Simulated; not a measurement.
# WC: response to strain, part 2 of 2

Aim: deform WC (zz strain of +2 %) and compute stress, forces and field gradients with LAPW, PAW and all-electron datasets made for the crystal.

DFT PBEsol; a database cell (COD). «Crystal datasets» are all-electron PAW datasets made for this crystal. Earlier steps stand in the parts before.

## 5. Datasets made for this crystal

Input file input.yaml:

```yaml
crystal:
  lattice:
    - [2.900501436, 0.0, 0.0]
    - [-1.450250718, 2.5119079273, 0.0]
    - [0.0, 0.0, 2.88558]
  atoms:
    - { symbol: W, position: [0.0, 0.0, 0.0] }
    - { symbol: C, position: [0.6666666667, 0.3333333333, 0.5] }
kpoints:
  mp_grid: { grid: [14, 14, 13] }
scf:
  occupations: { method: fermi_dirac, width: 0.05 }
hamiltonian:
  xc: pbesol
  pseudopotentials: { kind: all_electron, datasets: crystal }
output:
  forces: true
  stress: true
  eigenvalues: true
  efg: { contact_densities: true }
```

Command:

```sh
$ dft run input.yaml --threads 1 --pin off --max-ram 3072MiB --backend cpu --events-out ev --progress --plain --runs-dir out
```

The program printed:

```text
hamiltonian.pseudopotentials.datasets: crystal makes datasets for this crystal and solves the spheres of its atoms anew in each pass: cutoff 340.0 eV, the density's 1360.0 eV; for an error of 0.50 meV an atom under PBE, 1.0 meV for the cell; an energy difference from a run of another recipe may be off by several times the error for the cell, under r2SCAN by more, where some 0.1 meV an atom stays at smaller errors; C in spheres of 0.963 Å, 4 of its electrons in bands; W in spheres of 1.244 Å, 14 of its electrons in bands, 14 on its site; only band paths and densities of states list, in semicore columns, the levels of the semicore shells that are solved separately: 4f of W
band count auto-derived: 15 (N_el = 18.0; filled up to band 9; 13 by the electrons, moments and atoms)
W: output.efg is read without spin–orbit coupling, which moves field gradients at and beside such atoms by some per cent and up to a factor of two; PAW files take it under magnetization.noncollinear and magnetization.spin_orbit
Engine: dft
Pseudopotentials: kind: all_electron
Pseudopotential: W, paw, valence charge 28, recommended cutoff 340 eV (normal), Koelling and Harmon's equation, gaussian nucleus
Pseudopotential: C, paw, valence charge 4, recommended cutoff 340 eV (normal), Koelling and Harmon's equation, gaussian nucleus
Functional definition: PBEsol
  exchange = pbesol_x
  correlation = pbesol_c
Crystal: 2 atoms, lattice volume = 21.024 Å³
Basis set: ecut = 340 eV, 315 PW (Γ), exchange–correlation on 36×36×36 points (8 copies of the dense FFT grid, shifted against one another)
Bands: 15, of which v1, the nominal top of the filled ones, is band 9 counted from 1 (8 counted from 0)
Symmetry: 12 space group operations
Space group: P-6m2 (ITA 187), of the structure as read, at distance tolerance 2.8e-5 Å
k-points: 168 of 2548 (time reversal used)
Non-local potential: W, projectors of the file, l = 0: 2, l = 1: 2, l = 2: 1
Non-local potential: C, projectors of the file, l = 0: 1, l = 1: 1
PAW form: soft (Blöchl's): semilocal exchange-correlation on the pseudo side does not see the compensation charge
PAW one-centre angular grid: W, 590 points (default); XC on its mesh's 1789 points in the sphere
PAW one-centre angular grid: C, 110 points (default); XC on its mesh's 1957 points in the sphere
Initial density: superposition of atomic densities (neutral atoms: chi_scale 0, normalization atom)
Initial wavefunctions: pseudopotential atomic-orbital guess
Functional: x = pbesol(κ = 0.804, μ = 0.12345679012345678), c = pbesol(β = 0.046)
iter 1 solved again at ethr=6.44e-2 eV; its pass at ethr=1.00e-1 eV (dr2=1.16e1 eV) is discarded
SCF iter   1: F=—  HF=-440109.727796 eV  |F-HF|=—  |Δ(HF+E_count)|=         —  Δρ=1.96e-1  dr2=1.12e1  ethr=6.44e-2  ⟨swp⟩=2.0  Hψ=13116  notcnv=0
preconditioner: auto → none  [metal: Δε(μ)=0.049 eV  Ē_g=13.401 eV  σ=0.050 eV  W_gap=0.24  n_scr=8 (ndim 8)  ℏωp=25.6 eV  f_vac=0.000  D(μ)=0.10/eV (n_scr^D=0)  sad-step TF]
SCF iter   2: F=—  HF=-440107.418360 eV  |F-HF|=—  |Δ(HF+E_count)|=    2.31e0  Δρ=7.10e-2  dr2=1.41e0  ethr=6.24e-2  ⟨swp⟩=2.1  Hψ=5064  notcnv=0  defer=2
SCF iter   3: F=—  HF=-440107.073101 eV  |F-HF|=—  |Δ(HF+E_count)|=   3.45e-1  Δρ=3.55e-2  dr2=2.73e-1  ethr=7.84e-3  ⟨swp⟩=3.1  Hψ=6465  notcnv=0
iter 4 solved again at ethr=4.16e-5 eV; its pass at ethr=1.52e-3 eV (dr2=7.49e-3 eV) is discarded
SCF iter   4: F=—  HF=-440107.051374 eV  |F-HF|=—  |Δ(HF+E_count)|=   2.17e-2  Δρ=7.71e-3  dr2=7.26e-3  ethr=4.16e-5  ⟨swp⟩=2.0  Hψ=10946  notcnv=0  defer=3
SCF iter   5: F=—  HF=-440107.050746 eV  |F-HF|=—  |Δ(HF+E_count)|=   6.28e-4  Δρ=2.31e-3  dr2=6.71e-4  ethr=4.03e-5  ⟨swp⟩=2.7  Hψ=4683  notcnv=0  defer=2
SCF iter   6: F=—  HF=-440107.051356 eV  |F-HF|=—  |Δ(HF+E_count)|=   6.09e-4  Δρ=3.65e-4  dr2=1.21e-5  ethr=3.73e-6  ⟨swp⟩=2.1  Hψ=4113  notcnv=0  defer=1
SCF iter   7: F=—  HF=-440107.051357 eV  |F-HF|=—  |Δ(HF+E_count)|=   1.72e-6  Δρ=7.39e-5  dr2=4.41e-7  ethr=6.70e-8  ⟨swp⟩=3.0  Hψ=6309  notcnv=0  defer=1
SCF iter   8: F=—  HF=-440107.051358 eV  |F-HF|=—  |Δ(HF+E_count)|=   2.08e-7  Δρ=2.23e-5  dr2=1.32e-7  ethr=2.45e-9  ⟨swp⟩=2.0  Hψ=4044  notcnv=0
SCF iter   9: F=-440107.051358 eV  HF=-440107.051358 eV  |F-HF|=5.82e-11  |Δ(HF+E_count)|=   3.00e-8  Δρ=1.18e-6  dr2=2.95e-10  ethr=7.33e-10  ⟨swp⟩=2.2  Hψ=4082  notcnv=0
SCF 1 converged in 9 iterations: F = -440107.051359 eV  dr2 = 2.95e-10
  Residual-converged pass: ⟨swp⟩=3.0  Hψ=4603  notcnv=0  max |occ|·‖R‖ = 5.2e-6 eV (tolerance 5.3e-6 eV)  dr2=3.38e-10  dr2_onsite=4.06e-10  max |Δocc| = 5.6e-10
SCF converged after 9 iterations
Free energy (F): -440107.051359 eV
Harris-Foulkes:  -440107.051359 eV  (|F-HF|=5.82e-11)
Internal energy: -440107.049291 eV  (E = F + TS)
E sigma→0 (E₀):  -440107.050325 eV
Entropy (-TS):   -0.002069 eV (-1.034 meV/atom)
Past the cutoff: the bands carry plane waves up to 1.75 times it, of which those up to 1.5 times it add -0.000221 eV an atom, each by itself; the spheres take 0.000139 eV an atom off the energy for waves past 1.75 times it
By the cutoff:   a pressure is off by up to 0.007 GPa (1.2 times the spheres' own share and the shells' term, over an atom's volume, and 0.004 GPa: a bound that held against runs at twice the plane waves)
Past the cutoffs: a stress includes 0.0038 GPa for waves and charges beyond them, in addition to the slope of what the spheres take
In the spheres:  the bands' charges fall short by 2.7e-7 e at most (sound up to 1e-3), those of shells solved beside the bands by 6.4e-8 e (sound up to 5e-4)
Fermi energy:    25.118967 eV
--- Per-component energies (eV) ---
  The terms above E_closure are by the made datasets' own strengths, without shells solved beside the bands.
--- Forces (eV/Å), atoms counted from 1 ---
  atom   1  W     -0.00000000    -0.00000000     0.00000000
  atom   2  C      0.00000000     0.00000000     0.00000000
  max |Σ_I F_I| component: 1.11e-16 eV/Å
--- Stress (GPa, compression-positive) ---
       -4.053094      -0.000000       0.000000
       -0.000000      -4.053094       0.000000
        0.000000       0.000000     -19.039466
  P = ⅓ Tr σ = -9.0486 GPa (-90.486 kbar)
  It holds what live shells' own plane waves past their cutoff add
--- PAW observables at the nuclei: V_zz in 10²¹ V/m², potentials from the cell's mean, atoms counted from 1 ---
  atom   1  W  V_zz =    -8.540262   η = 0.0000   by run symmetry: allowed
            electrostatic potential = -14814.971413 V   contact ρ = 8806424.242844 e/Å³
  atom   2  C  V_zz =    +0.068428   η = 0.0000   by run symmetry: allowed
            electrostatic potential = -430.365803 V   contact ρ = 861.209936 e/Å³
--- Band table (eV; the first three rows and the last of 168) ---
  k-point 0: bands = ["-48.7658", "-12.8299", "-12.6630", "-12.6630", "10.8314", "20.8558", "21.9968", "21.9968", "25.0689", "28.2729", "28.2729", "30.6319", "30.6319"]
  k-point 1: bands = ["-48.7640", "-12.8683", "-12.6598", "-12.6598", "10.9710", "20.7628", "22.0597", "22.0597", "25.0672", "27.8118", "27.8118", "30.9032", "30.9032"]
  k-point 2: bands = ["-48.7587", "-12.9737", "-12.6509", "-12.6509", "11.3759", "20.4030", "22.2419", "22.2419", "25.2194", "26.9177", "26.9177", "31.1895", "31.1895"]
  k-point 167: bands = ["-48.6675", "-13.2718", "-13.2181", "-13.0891", "14.3545", "18.1783", "19.8154", "23.3504", "24.4318", "29.4688", "31.4480", "32.4188", "34.0202"]
```

It took 41 s on 1 thread of Arm Neoverse V1, shared host; peak memory 0.96 GiB.

In short: pressure -9.05 GPa; no gap; Vzz W1 -8.54 (η = 0.00), C2 0.07 (η = 0.00) (10²¹ V/m²).

## 6. Stress and forces compared

Stress (GPa, compression positive):

```
          method     xx     yy      zz    yz    xz    xy
            LAPW  -4.05  -4.05  -19.04  0.00  0.00  0.00
             PAW  -4.14  -4.14  -19.12  0.00  0.00  0.00
crystal datasets  -4.05  -4.05  -19.04  0.00  0.00  0.00
```

```
          method  pressure (GPa)  Vzz W1 (10²¹ V/m²)  Vzz C2 (10²¹ V/m²)  SCF cycles, all passes
            LAPW           -9.05                   –                   –                       8
             PAW           -9.13               -9.08                0.10                       6
crystal datasets           -9.05               -8.54                0.07                       9
```

## 7. Outcome

The summary covers parts 1 to 2.

| quantity | value |
| --- | --- |
| pressure | LAPW -9.05, PAW -9.13, crystal datasets -9.05 GPa |
| largest shear or deviatoric stress (LAPW) | 9.99 GPa |

The largest part of the stress beyond the pressure is 9.99 GPa in size, in the zz component; the atoms are carried along and not relaxed. No run of the undeformed cell stands beside it, so the pressure holds what the given cell had before the change. PAW: stress within 0.09 GPa of LAPW. Crystal datasets: stress within 0.01 GPa of LAPW. Spin-orbit coupling is left out, though the cell holds W; in elements this heavy it can shift bands and gaps by tenths of an eV.
